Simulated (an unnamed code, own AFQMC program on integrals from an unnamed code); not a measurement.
# BGeH₃ (triplet): AFQMC on the coupled-cluster ladder, cc-pVDZ, part 2 of 2

unnamed code, Gaussian basis, and an in-house AFQMC program on its integrals; all values are calculated; cc-pVDZ, frozen cores. Earlier steps stand in the parts before.

**9. CCSDT(Q) on UHF**

in.yaml

```yaml
crystal:
  periodic: [false, false, false]
  atoms:
    - {symbol: Ge, position_ang: [-0.028829, 0.000000, 0.253578]}
    - {symbol: B, position_ang: [0.133521, -0.000001, -1.626959]}
    - {symbol: H, position_ang: [0.414348, 1.276988, 0.971352]}
    - {symbol: H, position_ang: [0.414348, -1.276987, 0.971353]}
    - {symbol: H, position_ang: [-0.183192, -0.000001, -2.767032]}
basis:
  gaussian: {orbitals: cc-pVDZ}
magnetization: {spin_polarized: true, initial_magnetization: 2}
correlation: {method: ccsdt_q, electrons: outside_noble_gas}
```

On the command line:

```console
$ dft run in.yaml --threads 1 --pin off --events-out ev --progress --plain --max-ram 1843MiB
```

Standard output, shortened:

```text
Functional definition: HF
  name "HF"
  cite "Fock, Z. Phys. 61, 126 (1930) doi:10.1007/BF01340294"
  parent pbe
[...]
1078 factors; integrals over basis functions are off by at most 1.7e-7 eV
[...]
mean field -57188.53949219 eV, -2101.6400625537 hartree, gradient 2.9e-6 eV, S^2 2.023008; 6 other end points of the search recorded, 0 dependent functions left out
determinant -57188.53949219 eV, -2101.6400625537 hartree, with singles and doubles -57193.45074857 eV, -2101.8205478967 hartree
determinant -57187.71501734 eV, -2101.6097636617 hartree, with singles and doubles -57192.46117211 eV, -2101.7841816324 hartree
15 core orbitals not correlated: weight in the atoms' cores, before any rotation towards them, 0.999 or more for the frozen orbitals, at most 0.000 for the correlated occupied ones
reference -57188.53949219 eV, -2101.6400625537 hartree; 6, 4 occupied and 35, 37 virtual orbitals, 1078 factors
second order -3.90454851 eV of doubles, -0.00000000 eV of singles
cycle   1  -4.61782148 eV  change   -7.1e-1 eV  update   7.4e-2
[...]
cycle  17  -5.06855021 eV  change   -2.1e-8 eV  update   5.6e-7
perturbative correction -0.00539704 eV, -0.0001983374 hartree
Total energy: -57193.61343944 eV, -2101.8265266757 hartree
```

Run time: 31 s. Hardware: 1 thread of Arm Neoverse V1, shared host; peak memory 0.37 GiB.

From the report: ⟨S²⟩ of the determinant 2.023 (pure triplet: 2.00); correlation -5.0739 eV; T1 0.021; largest double amplitude 0.04.

**10. CCSD(T) on UHF**

Edit in.yaml of step 9 so:

```diff
@@ -9,4 +9,4 @@
 basis:
-  gaussian: {orbitals: cc-pVDZ}
+  gaussian: {orbitals: def2-TZVPP}
 magnetization: {spin_polarized: true, initial_magnetization: 2}
-correlation: {method: ccsdt_q, electrons: outside_noble_gas}
+correlation: {method: ccsd_t, electrons: outside_noble_gas}
```

Same command.

Standard output, shortened:

```text
Functional definition: HF
  name "HF"
  cite "Fock, Z. Phys. 61, 126 (1930) doi:10.1007/BF01340294"
  parent pbe
[...]
736 factors; integrals over basis functions are off by at most 9.6e-4 eV
[...]
mean field -57189.62852573 eV, -2101.6800837981 hartree, gradient 7.8e-6 eV, S^2 2.025388; 6 other end points of the search recorded, 0 dependent functions left out
determinant -57189.62852573 eV, -2101.6800837981 hartree, with singles and doubles -57195.58259978 eV, -2101.8988919835 hartree
determinant -57188.81378826 eV, -2101.6501427482 hartree, with singles and doubles -57194.58543695 eV, -2101.8622469256 hartree
15 core orbitals not correlated: weight in the atoms' cores, before any rotation towards them, 1.000 or more for the frozen orbitals, at most 0.000 for the correlated occupied ones
reference -57189.62852573 eV, -2101.6800837981 hartree; 6, 4 occupied and 100, 102 virtual orbitals, 736 factors
second order -4.86014840 eV of doubles, -0.00000000 eV of singles
cycle   1  -5.81341402 eV  change   -4.6e-1 eV  update   2.1e-2
[...]
cycle   9  -5.82909070 eV  change    7.8e-6 eV  update   9.4e-6
perturbative correction -0.19691224 eV, -0.0072363915 hartree
Total energy: -57195.65452867 eV, -2101.9015353215 hartree
```

Run time: 20 s. Hardware: 1 thread of Arm Neoverse V1, shared host; peak memory 0.62 GiB.

From the report: ⟨S²⟩ of the determinant 2.025 (pure triplet: 2.00); correlation -6.0260 eV; T1 0.022; largest double amplitude 0.03.

**11. MP2 on UHF**

Edit in.yaml of step 10 so:

```diff
@@ -9,4 +9,4 @@
 basis:
-  gaussian: {orbitals: def2-TZVPP}
+  gaussian: {orbitals: "def2-QZVPP.json"}
 magnetization: {spin_polarized: true, initial_magnetization: 2}
-correlation: {method: ccsd_t, electrons: outside_noble_gas}
+correlation: {method: mp2, electrons: outside_noble_gas}
```

Same command.

Standard output, shortened:

```text
Functional definition: HF
  name "HF"
  cite "Fock, Z. Phys. 61, 126 (1930) doi:10.1007/BF01340294"
  parent pbe
[...]
1480 factors; integrals over basis functions are off by at most 8.1e-4 eV
[...]
mean field -57190.80469602 eV, -2101.7233072591 hartree, gradient 1.2e-6 eV, S^2 2.025700; 6 other end points of the search recorded, 0 dependent functions left out
15 core orbitals not correlated: weight in the atoms' cores, before any rotation towards them, 1.000 or more for the frozen orbitals, at most 0.000 for the correlated occupied ones
reference -57190.80469602 eV, -2101.7233072591 hartree; 6, 4 occupied and 215, 217 virtual orbitals, 1480 factors
second order -5.19014228 eV of doubles, -0.00000000 eV of singles
Total energy: -57195.99483831 eV, -2101.9140414700 hartree
```

It took 46 s on 1 thread of Arm Neoverse V1, shared host; peak memory 0.62 GiB.

From the report: ⟨S²⟩ of the determinant 2.026 (pure triplet: 2.00).

**12. Phaseless AFQMC, CISD trial on UHF**

It reads the integrals that the CCSD(T) run on this determinant wrote.

On the command line:

```console
$ afqmc ham --method phaseless --trial cisd --walkers 60 --populations 1 --least-time 40 --time-step 0.005 --steps-per-block 50 --equilibration-blocks 28 --max-blocks 300 --target-error 0.00038 --factor-cut 1e-05 --start spin_pure --seed 5889 --release-times 0.24,0.51,0.99,1.62,2.4 --release-step 0.03 --release-every 4 --taylor-order 6
```

Standard output:

```text
orbitals 41  electrons 6 4  factors 336 of 590
reference energy -2101.64005869 Eh
CCSD correlation -0.18048435 Eh in 12 cycles, weight of the determinant in the CISD state 0.8896
energy of the start -2101.819964 Eh
 block  time / (1/Eh)  mean weight  energy / Eh
     1     0.250  1.0005  -2101.817847
     2     0.500  1.0002  -2101.818770
     3     0.750  1.0009  -2101.819618
     4     1.000  0.9984  -2101.821005
     5     1.250  1.0003  -2101.821943
     6     1.500  1.0025  -2101.822397
     7     1.750  0.9986  -2101.824819
     8     2.000  1.0013  -2101.825733
     9     2.250  0.9992  -2101.825623
    10     2.500  0.9998  -2101.824511
    13     3.250  1.0008  -2101.823310
    17     4.250  1.0000  -2101.826249
    21     5.250  0.9989  -2101.829850
    25     6.250  0.9989  -2101.827550
    29     7.250  1.0006  -2101.828125
    33     8.250  0.9994  -2101.824978
    37     9.250  1.0009  -2101.825986
    41    10.250  1.0012  -2101.825592
    45    11.250  0.9988  -2101.824218
    49    12.250  1.0019  -2101.824545
    53    13.250  1.0000  -2101.829937
    57    14.250  0.9998  -2101.824127
    61    15.250  1.0009  -2101.825531
    65    16.250  0.9987  -2101.825296
    69    17.250  0.9995  -2101.825640
    73    18.250  0.9983  -2101.831080
    77    19.250  0.9993  -2101.828983
    81    20.250  1.0012  -2101.826407
    85    21.250  1.0000  -2101.825092
    89    22.250  0.9990  -2101.822451
    93    23.250  1.0005  -2101.826865
    97    24.250  0.9985  -2101.824413
   101    25.250  1.0006  -2101.826733
   105    26.250  0.9993  -2101.827632
   109    27.250  0.9989  -2101.825249
   113    28.250  0.9989  -2101.823774
   117    29.250  0.9982  -2101.825660
   121    30.250  0.9985  -2101.822383
   125    31.250  1.0010  -2101.824782
   129    32.250  0.9984  -2101.828205
   133    33.250  0.9988  -2101.834475
   137    34.250  1.0012  -2101.825884
   141    35.250  1.0016  -2101.824380
   145    36.250  0.9999  -2101.828396
   149    37.250  0.9982  -2101.825491
   153    38.250  0.9986  -2101.822718
   157    39.250  0.9990  -2101.824058
   161    40.250  0.9995  -2101.826234
   165    41.250  0.9990  -2101.826327
   169    42.250  1.0010  -2101.826253
   173    43.250  1.0015  -2101.823331
   177    44.250  0.9999  -2101.828054
   181    45.250  0.9990  -2101.825408
   185    46.250  0.9986  -2101.825653
blocks merged  error / Eh  count
     1  0.000186  160
     2  0.000242  80
     4  0.000301  40
     8  0.000336  20
    16  0.000387  10
released: time / (1/Eh)  energy / Eh  error  mean overlap
  0.24  -2101.825606  0.000302  1.0103
  0.51  -2101.825992  0.000254  1.0135
  0.99  -2101.825907  0.000346  1.0220
  1.62  -2101.826324  0.000492  1.0310
  2.40  -2101.826647  0.000334  1.0302
energy -2101.825865 +/- 0.000336 Eh
```

Hardware: 1 thread of Arm Neoverse V1, shared host.

Energy -57193.5954 ± 0.0091 eV. Caveats: constraint bias not in the error.

**13. Free-projection AFQMC, CISD trial on UHF**

It reads the integrals that the CCSD(T) run on this determinant wrote.

On the command line:

```console
$ afqmc ham --method free --trial cisd --walkers 60 --time-step 0.03 --max-blocks 80 --target-error 0.00038 --factor-cut 1e-05 --seed 5969 --times 0,0.21,0.42,0.81,1.2,1.8,2.4,3 --taylor-order 8
```

Standard output:

```text
orbitals 41  electrons 6 4  factors 336 of 590
reference energy -2101.64005869 Eh
CCSD correlation -0.18048435 Eh in 12 cycles, weight of the determinant in the CISD state 0.8896
repeat  energy at the last time / Eh  error
    10  -2101.827217  0.001070
    20  -2101.826877  0.000776
    30  -2101.826781  0.000549
    40  -2101.826388  0.000435
    50  -2101.826341  0.000370
time / (1/Eh)  energy / Eh  error  mean overlap
  0.00  -2101.820623  0.000122  1.1245
  0.21  -2101.822865  0.000127  1.1215
  0.42  -2101.824028  0.000133  1.1261
  0.81  -2101.825288  0.000170  1.1208
  1.20  -2101.825855  0.000196  1.1166
  1.80  -2101.826663  0.000263  1.1080
  2.40  -2101.826099  0.000303  1.1369
  3.00  -2101.826350  0.000362  1.1123
energy -2101.826350 +/- 0.000362 Eh
```

Hardware: 1 thread of Arm Neoverse V1, shared host.

Energy -57193.6086 ± 0.0099 eV. Caveats: remainder of the start not in the error.

**14. All levels side by side**

On the UHF determinant, counted from CCSDT(Q) (a yardstick, not exact):

| level | energy (eV) | from CCSDT(Q) (kJ/mol) | statistical error (kJ/mol) |
| --- | --- | --- | --- |
| HF | -57188.5394 | +489.6 |  |
| MP2 | -57192.4439 | +112.8 |  |
| CCSD | -57193.4506 | +15.7 |  |
| CCSD(T) | -57193.5771 | +3.5 |  |
| CCSDT(Q) | -57193.6134 | 0.0 |  |
| Phaseless AFQMC, CISD trial, step 0.005, 60 walkers | -57193.5954 | +1.7 | 0.9 |
| Free-projection AFQMC, CISD trial, step 0.03, 60 walkers | -57193.6086 | +0.5 | 1.0 |

The functionals' totals stand on their own zeros and serve differences with other points: PBE -57228.438 eV; r2SCAN -57237.683 eV; PBE0 -57230.258 eV; B3LYP -57239.815 eV; wB97M-V -57234.444 eV; B2PLYP -57225.907 eV.

**15. Summary of results**

The summary covers parts 1 to 2.

| quantity | value |
| --- | --- |
| CCSD(T) on UHF from CCSDT(Q) | +3.5 kJ/mol |
| Phaseless AFQMC, CISD trial on UHF from CCSDT(Q) | +1.7 ± 0.9 kJ/mol |
| Free-projection AFQMC, CISD trial on UHF from CCSDT(Q) | +0.5 ± 1.0 kJ/mol |

On UHF the phaseless walk with the CISD trial lies +1.7 kJ/mol from CCSDT(Q), within three error bars. Free projection has no constraint; at the last time it gives +0.5 ± 1.0 kJ/mol, and from a start that isn't spin pure other spins can mix in. Error bars are statistical and leave out the constraint, the time step and what remains of the start.
